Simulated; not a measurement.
**Pb: stress in a strained cell**

Aim: deform Pb (equal xx and yy strain of -1 %) and compute stress, forces and field gradients with LAPW, PAW and all-electron datasets made for the crystal.

Computed with an electronic-structure code (DFT PBEsol, scalar-relativistic, unless a step's input says otherwise).

## (1) The system as given

Symmetry: P6_3/mmc, No. 194, hexagonal system. The conventional cell has a = 3.480 Å, b = 3.480 Å, c = 5.590 Å, α = 90.00°, β = 90.00°, γ = 120.00°. Around Pb (site symmetry -6m2) lie 12 Pb at 3.44 to 3.48 Å.

Structure file:

```
Pb
1.0
     3.48000    0.00000    0.00000
    -1.74000    3.01377    0.00000
     0.00000    0.00000    5.59000
Pb
2
Direct
  0.33333 0.66667 0.25000
  0.66667 0.33333 0.75000
```

Atoms are numbered in the order of the input: Pb1, Pb2.

## (2) After the deformation

Space group P6_3/mmc before, P6_3/mmc after.

## (3) Full-potential LAPW

File input.yaml:

```yaml
crystal:
  lattice:
    - [3.4452006837, 0.0, 0.0]
    - [-1.7226003418, 2.9836313132, 0.0]
    - [0.0, 0.0, 5.59]
  atoms:
    - { symbol: Pb, position: [0.3333333333, 0.6666666667, 0.25] }
    - { symbol: Pb, position: [0.6666666667, 0.3333333333, 0.75] }
kpoints:
  mp_grid: { grid: [14, 14, 8] }
  band_path:
    path:
      - [0.0, 0.0, 0.0]
      - [0.5, 0.0, 0.0]
      - [0.3333333333, 0.3333333333, 0.0]
      - [0.0, 0.0, 0.0]
      - [0.0, 0.0, 0.5]
      - [0.5, 0.0, 0.5]
      - [0.3333333333, 0.3333333333, 0.5]
      - [0.0, 0.0, 0.5]
      - [0.5, 0.0, 0.5]
    npoints: 5
scf:
  occupations: { method: fermi_dirac, width: 0.08 }
hamiltonian:
  xc: pbesol
  pseudopotentials: { kind: all_electron, lapw: { basis_error: 0.0005 } }
output:
  forces: true
  stress: true
  eigenvalues: true
```

Launch:

```
$ dft run input.yaml --threads 1 --pin off --max-ram 3072MiB --backend cpu --events-out ev --progress --plain --runs-dir out
```

What it wrote (excerpt; [...] marks lines left out):

```text
LAPW: plane waves up to 6.791 Å⁻¹, error target 5.0e-4 eV per atom; small_component_spin mean_spin; Pb in spheres of 1.715 Å, 36 of its electrons in bands, Dirac shells []
[...]
Pseudopotentials: kind: all_electron
Pseudopotential: Pb, LAPW, valence charge 36, Koelling and Harmon's equation, gaussian nucleus
Functional definition: PBEsol
[...]
Crystal: 2 atoms, lattice volume = 57.461 Å³
Basis set: ecut = 175.71447787887487 eV, 313 PW (Γ), exchange–correlation at level 2
Bands: 44, of which v1, the nominal top of the filled ones, is band 36 counted from 1 (35 counted from 0)
Symmetry: 24 space group operations
Space group: P63/mmc (ITA 194), of the structure as read, at distance tolerance 3.9e-5 Å
k-points: 120 of 1568
[...]
SCF iter   1: F=—  HF=-1135830.329844 eV  |F-HF|=—  |Δ(HF+E_count)|=         —  Δρ=3.54e-3  dr2=5.44e-3  ethr=7.48e-6  ⟨swp⟩=3.9  Hψ=35022  notcnv=0
[...]
SCF iter   6: F=-1135830.297085 eV  HF=-1135830.297085 eV  |F-HF|=2.00e-8  |Δ(HF+E_count)|=   2.07e-6  Δρ=7.18e-6  dr2=2.34e-8  ethr=3.08e-9  ⟨swp⟩=2.0  Hψ=15514  notcnv=0
[...]
NSCF: frozen V_eff on 41 k-points
SCF converged after 6 iterations
Free energy (F): -1135830.297085 eV
[...]
E sigma→0 (E₀):  -1135830.285227 eV
Entropy (-TS):   -0.023715 eV (-11.857 meV/atom)
Fermi energy:    16.524702 eV
[...]
--- Forces (eV/Å), atoms counted from 1 ---
  atom   1  Pb    -0.00000000     0.00000000    -0.00000000
  atom   2  Pb     0.00000000    -0.00000000     0.00000000
[...]
--- Stress (GPa, compression-positive) ---
        1.522879       0.000000       0.000000
        0.000000       1.522879      -0.000000
        0.000000      -0.000000       3.058063
  P = ⅓ Tr σ = 2.0346 GPa (20.346 kbar)
--- Band table (eV; the first three rows and the last of 120) ---
[...]
```

Wall time 55 s (1 thread of Arm Neoverse V1, shared host); peak memory 0.54 GiB.

Result: pressure 2.03 GPa; no gap.

## (4) PAW with frozen cores

File input.yaml:

```yaml
crystal:
  lattice:
    - [3.4452006837, 0.0, 0.0]
    - [-1.7226003418, 2.9836313132, 0.0]
    - [0.0, 0.0, 5.59]
  atoms:
    - { symbol: Pb, position: [0.3333333333, 0.6666666667, 0.25] }
    - { symbol: Pb, position: [0.6666666667, 0.3333333333, 0.75] }
kpoints:
  mp_grid: { grid: [14, 14, 8] }
scf:
  occupations: { method: fermi_dirac, width: 0.08 }
hamiltonian:
  xc: pbesol
  pseudopotentials: { kind: paw }
output:
  forces: true
  stress: true
  eigenvalues: true
  efg: { contact_densities: true }
```

Launch:

```
$ dft run input.yaml --threads 1 --pin off --max-ram 3072MiB --backend cpu --events-out ev --progress --plain --runs-dir out
```

What it wrote (excerpt; [...] marks lines left out):

```text
Pb: output.efg is read without spin–orbit coupling, which moves field gradients at and beside such atoms by some per cent and up to a factor of two; PAW files take it under magnetization.noncollinear and magnetization.spin_orbit
[...]
Pseudopotentials: kind: paw
Pseudopotential: Pb, paw, valence charge 14, recommended cutoff 420 eV (normal)
Functional definition: PBEsol
[...]
Crystal: 2 atoms, lattice volume = 57.461 Å³
Basis set: ecut = 420 eV, 1099 PW (Γ), exchange–correlation on 48×48×80 points (8 copies of the dense FFT grid, shifted against one another)
Bands: 18, of which v1, the nominal top of the filled ones, is band 14 counted from 1 (13 counted from 0)
Symmetry: 24 space group operations
Space group: P63/mmc (ITA 194), of the structure as read, at distance tolerance 3.9e-5 Å
k-points: 120 of 1568
[...]
  atom   1  Pb     0.00000000     0.00000000     0.00000000
  atom   2  Pb    -0.00000000    -0.00000000    -0.00000000
[...]
--- Stress (GPa, compression-positive) ---
        1.515622       0.000000       0.000000
        0.000000       1.515622      -0.000000
        0.000000      -0.000000       3.048320
  P = ⅓ Tr σ = 2.0265 GPa (20.265 kbar)
--- PAW observables at the nuclei: V_zz in 10²¹ V/m², potentials from the cell's mean, atoms counted from 1 ---
  atom   1  Pb V_zz =    -4.780505   η = 0.0000   by run symmetry: allowed
            electrostatic potential = -17483.054181 V   contact ρ = 16511723.705895 e/Å³
  atom   2  Pb V_zz =    -4.780505   η = 0.0000   by run symmetry: allowed
            electrostatic potential = -17483.054181 V   contact ρ = 16511723.705895 e/Å³
--- Band table (eV; the first three rows and the last of 120) ---
  k-point 0: bands = ["-5.4940", "-5.4440", "-5.4257", "-5.4257", "-5.3996", "-5.3996", "-5.3433", "-5.3433", "-5.1419", "-5.1419", "-0.5384", "3.4850", "7.1292", "17.3930", "17.3930", "19.3141", "19.3141", "19.7198"]
[...]
```

Run time: 8.2 s. Hardware: 1 thread of Arm Neoverse V1, shared host; peak memory 0.43 GiB.

Result: pressure 2.03 GPa; no gap; Vzz Pb1 -4.78 (η = 0.00) (10²¹ V/m²).

## (5) All-electron PAW on datasets made for the crystal

Edit input.yaml of step 4 so:

```diff
@@ -14,3 +14,3 @@
   xc: pbesol
-  pseudopotentials: { kind: paw }
+  pseudopotentials: { kind: all_electron, datasets: crystal }
 output:
```

Launch:

```
$ dft run input.yaml --threads 1 --pin off --max-ram 3072MiB --backend cpu --events-out ev --progress --plain --runs-dir out
```

What it wrote (excerpt; [...] marks lines left out):

```text
[...]
band count auto-derived: 20 (N_el = 28.0; filled up to band 14; 18 by the electrons, moments and atoms)
Pb: output.efg is read without spin–orbit coupling, which moves field gradients at and beside such atoms by some per cent and up to a factor of two; PAW files take it under magnetization.noncollinear and magnetization.spin_orbit
[...]
Pseudopotentials: kind: all_electron
Pseudopotential: Pb, paw, valence charge 14, recommended cutoff 260 eV (normal), Koelling and Harmon's equation, gaussian nucleus
Functional definition: PBEsol
[...]
Crystal: 2 atoms, lattice volume = 57.461 Å³
Basis set: ecut = 260 eV, 549 PW (Γ), exchange–correlation on 40×40×60 points (8 copies of the dense FFT grid, shifted against one another)
Bands: 20, of which v1, the nominal top of the filled ones, is band 14 counted from 1 (13 counted from 0)
Symmetry: 24 space group operations
[...]
  atom   1  Pb     0.00000000     0.00000000     0.00000000
  atom   2  Pb    -0.00000000    -0.00000000    -0.00000000
[...]
--- Stress (GPa, compression-positive) ---
        1.523037       0.000000       0.000000
        0.000000       1.523037      -0.000000
        0.000000      -0.000000       3.058187
  P = ⅓ Tr σ = 2.0348 GPa (20.348 kbar)
--- PAW observables at the nuclei: V_zz in 10²¹ V/m², potentials from the cell's mean, atoms counted from 1 ---
  atom   1  Pb V_zz =    -4.825003   η = -0.0000   by run symmetry: allowed
            electrostatic potential = -17479.929204 V   contact ρ = 16500247.206672 e/Å³
  atom   2  Pb V_zz =    -4.825003   η = 0.0000   by run symmetry: allowed
            electrostatic potential = -17479.929204 V   contact ρ = 16500247.206672 e/Å³
--- Band table (eV; the first three rows and the last of 120) ---
  k-point 0: bands = ["-0.5385", "-0.4886", "-0.4692", "-0.4692", "-0.4432", "-0.4432", "-0.3877", "-0.3877", "-0.1863", "-0.1863", "4.4210", "8.4443", "12.0879", "22.3518", "22.3518", "24.2731", "24.2731", "24.6782"]
[...]
```

Run time: 17 s. Hardware: 1 thread of Arm Neoverse V1, shared host; peak memory 0.55 GiB.

In short: pressure 2.03 GPa; no gap; Vzz Pb1 -4.83 (η = 0.00) (10²¹ V/m²).

## (6) Stress and forces compared

Stress (GPa, compression positive):

```tsv
method	xx	yy	zz	yz	xz	xy
LAPW	1.52	1.52	3.06	0.00	0.00	0.00
PAW	1.52	1.52	3.05	0.00	0.00	0.00
crystal datasets	1.52	1.52	3.06	0.00	0.00	0.00
```

| method | pressure (GPa) | Vzz Pb1 (10²¹ V/m²) | SCF cycles, all passes |
| --- | --- | --- | --- |
| LAPW | 2.03 | – | 6 |
| PAW | 2.03 | -4.78 | 7 |
| crystal datasets | 2.03 | -4.83 | 7 |

## (7) Outcome

| quantity | value |
| --- | --- |
| pressure | LAPW 2.03, PAW 2.03, crystal datasets 2.03 GPa |
| largest shear or deviatoric stress (LAPW) | 1.02 GPa |

The largest part of the stress beyond the pressure is 1.02 GPa in size, in the zz component; the atoms are carried along and not relaxed. No run of the undeformed cell stands beside it, so the pressure holds what the given cell had before the change. PAW: stress within 0.01 GPa of LAPW. Crystal datasets: stress within 0.01 GPa of LAPW. Spin-orbit coupling is left out, though the cell holds Pb; in elements this heavy it can shift bands and gaps by tenths of an eV.
